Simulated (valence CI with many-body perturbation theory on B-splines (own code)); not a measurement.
# Levels and ionisation energy of U²⁷⁺

What does CI with core correlation give for the spectrum of U²⁷⁺? Levels and ionisation energy come from one run, set against NIST.

The numbers are computed with an in-house CI+MBPT code version 3 (configuration interaction of the valence electrons, many-body perturbation theory for a frozen closed Dirac-Fock core, no-pair Dirac Hamiltonian, B-spline basis), except any that are marked as measured or tabulated.

### 1 The system

```
element                                      : uranium (Z = 92, A = 238)
charge                                       : +27
frozen core                                  : [Kr] 4d10 4f14
start configuration of the valence electrons : 5s2 5p3
nuclear rms radius                           : 5.8571 fm
```

### 2 The calculation

Settings, as recorded:

```ini
atom U  Z=92  mass_number=238  rms_radius_fm=5.8571
core [Kr] 4d10 4f14
valence 5s2 5p3
avg = 1
basis = M
breit = 1
cap = 40000
capref = 1200
cscale = 1
de = 0.0
dress = 0
eps = 2e-08
h = 0.27
hh = 1
l2 = 3
lcore = 6
maxit = 60
n2 = 5
natural = 1
nlev = 45
nno = [5, 5, 5, 4, 2, 1]
nroot = 26
nsp = [4, 4, 3, 2, 1, 0]
pt2 = 1
qed = 1
rpa = 1
s1 = 1
s2 = 1
s3 = 1
screen = 1
tol = 2e-05
```

Run with:

```sh
$ python run_cv.py task.json out
```

task.json holds these settings.

What it wrote:

```text
rmax 6.7 intervals 59 orbitals 63 references ['5s2 5p3', '5s 5p4', '5s2 5p2 5d', '5p5', '5s 5p3 5d'] scf 5
2J=0 par=0 roots 2 ref 16 generators 6 cand 7452/11763 P 1819/2556 nnz 8.9e+05 it 5
2J=0 par=0 roots 2 ref 16 generators 13 cand 14212/25699 P 2531/3692 nnz 1.4e+06 it 5
   second order: generators 22 cand 19462/37132 e2 -0.00003 -0.00002
reference levels 595, estimated 29, window 1230416 1/cm; series limit 4054548, core excitation 1538020
2J=3 par=1 roots 3 ref 47 generators 9 cand 17117/150337 P 2059/7990 nnz 7.8e+06 it 5
2J=3 par=1 roots 3 ref 47 generators 16 cand 29605/348581 P 4410/20326 nnz 4.1e+07 it 5
   second order: generators 33 cand 42907/567218 e2 -0.00015 -0.00010
2J=5 par=1 roots 1 ref 44 generators 2 cand 7832/89445 P 1560/8000 nnz 9.9e+06 it 4
2J=5 par=1 roots 1 ref 44 generators 11 cand 27755/329577 P 2776/16127 nnz 3.4e+07 it 5
   second order: generators 19 cand 36893/561200 e2 -0.00018 -0.00018
2J=1 par=1 roots 1 ref 30 generators 3 cand 7636/28818 P 1883/6405 nnz 6.3e+06 it 5
2J=1 par=1 roots 1 ref 30 generators 11 cand 27969/188298 P 2882/10417 nnz 1.2e+07 it 5
   second order: generators 19 cand 34554/248630 e2 -0.00012 -0.00012
2J=3 par=0 roots 3 ref 93 generators 10 cand 22417/206832 P 1857/7998 nnz 6.2e+06 it 5
2J=3 par=0 roots 3 ref 93 generators 20 cand 35617/384797 P 6046/34754 nnz 9.2e+07 it 6
   second order: generators 43 cand 52631/729800 e2 -0.00021 -0.00011
2J=5 par=0 roots 3 ref 103 generators 8 cand 18444/216671 P 1678/7995 nnz 6.2e+06 it 5
2J=5 par=0 roots 3 ref 103 generators 23 cand 39625/542525 P 6106/39994 nnz 1.2e+08 it 6
   second order: generators 41 cand 58226/986102 e2 -0.00029 -0.00016
2J=1 par=0 roots 2 ref 56 generators 8 cand 19966/113174 P 2172/8000 nnz 6.3e+06 it 4
2J=1 par=0 roots 2 ref 56 generators 14 cand 26828/163734 P 5605/22774 nnz 3.9e+07 it 5
   second order: generators 30 cand 45522/369949 e2 -0.00014 -0.00013
left out: unestimated 1877339, estimated 1380421, shifts from estimates -123 to 26
```

It took 94 s on 1 thread of Intel Xeon 6975P-C (Granite Rapids), shared host; peak memory 1.3 GiB.

In the log, the blocks before «reference levels» are the next ion; each later block is one J and parity (par 1 is odd): roots sought, reference size, generators, candidates and the variational space P (configurations/state functions), Hamiltonian entries, Davidson iterations; e2 is the second-order remainder in hartree. Σ1, Σ2 and Σ3 are the one-, two- and three-electron terms by which the core's correlation enters. In the settings nsp and nno count spectroscopic and correlating orbitals by l, and s1, s2, s3 switch or scale the Σ terms.

### 3 Energy levels

The computed levels (result record; ° odd parity; named by the leading configuration and LS term).

| # | level | configuration weight | term weight | energy (eV) | g |
| --- | --- | --- | --- | --- | --- |
| 0 | 5s2 5p3 ²P° 3/2 | 0.99 | 0.47 | 0.00 | 1.360 |
| 1 | 5s2 5p3 ⁴S° 3/2 | 0.99 | 0.55 | 64.43 | 1.460 |
| 2 | 5s2 5p3 ²D° 5/2 | 0.99 | 1.00 | 67.72 | 1.198 |
| 3 | 5s2 5p3 ²P° 1/2 | 0.99 | 1.00 | 71.91 | 0.662 |
| 4 | 5s2 5p2 5d ²D 3/2 | 0.98 | 0.40 | 103.65 | 0.790 |
| 5 | 5s2 5p2 5d ²D 5/2 | 0.90 | 0.31 | 118.82 | 1.240 |
| 6 | 5s 5p4 ⁴P 5/2 | 0.87 | 0.64 | 131.89 | 1.445 |
| 7 | 5s2 5p3 ²P° 3/2 | 0.99 | 0.52 | 137.00 | 1.309 |
| 8 | 5s 5p4 ²S 1/2 | 0.95 | 0.62 | 139.94 | 2.093 |
| 9 | 5s 5p4 ²P 3/2 | 0.92 | 0.43 | 140.91 | 1.180 |

### 4 What each term adds

The same run repeats the diagonalisation with simpler Hamiltonians; each column adds a term to the one before, and the last is the full result. Excitation energies in eV:

| level | valence CI alone | + Σ1 | + Σ2 | + Σ3 | + Breit | full, with QED |
| --- | --- | --- | --- | --- | --- | --- |
| 5s2 5p3 ⁴S° 3/2 | 63.89 | 64.53 | 65.09 | 65.12 | 64.40 | 64.43 |
| 5s2 5p3 ²D° 5/2 | 67.30 | 67.95 | 68.40 | 68.42 | 67.68 | 67.72 |
| 5s2 5p3 ²P° 1/2 | 71.63 | 72.29 | 72.59 | 72.59 | 71.87 | 71.91 |
| 5s2 5p2 5d ²D 3/2 | 103.44 | 103.82 | 103.99 | 103.99 | 103.81 | 103.65 |
| 5s2 5p2 5d ²D 5/2 | 118.78 | 119.32 | 119.35 | 119.37 | 118.99 | 118.82 |
| 5s 5p4 ⁴P 5/2 | 131.62 | 132.31 | 132.74 | 132.77 | 132.48 | 131.89 |
| 5s2 5p3 ²P° 3/2 | 136.19 | 137.50 | 138.36 | 138.38 | 136.93 | 137.00 |
| 5s 5p4 ²S 1/2 | 139.89 | 140.62 | 140.83 | 140.84 | 140.57 | 139.94 |
| ionisation energy (eV) | 814.310 | 816.503 | 817.277 | 817.106 | 816.487 | 816.402 |

### 5 Results

| quantity | computed | tabulated |
| --- | --- | --- |
| lowest level | 5s2 5p3 ²P° 3/2 | 4f14 5p3 ²P°3/2 |
| first excitation | 5s2 5p3 ⁴S° 3/2, 64.43 eV | - |
| ionisation energy, to 5s2 5p2 ³P J = 0 | 816.40 eV | 840 ± 40 eV (tabulated theoretical) |
| dipole polarisability of the lowest level | 0.1568 bohr³ | - |
| no level missing from the run's list below | 152.55 eV | - |

What this shows: The ionisation energy is 23.6 eV (2.81 %) below the NIST entry, whose uncertainty is 40 eV. Of the added terms Σ1 moves the ionisation energy most, by +2.19 eV. The lowest level is 99 % 5s2 5p3, but only 47 % ²P° beside 27 % ²D°, so its LS name says little. Cautions: the list stops below the first excitations out of the core; by estimate large intervals hold to a few tenths of a per cent, small ones and the rates on them less well.
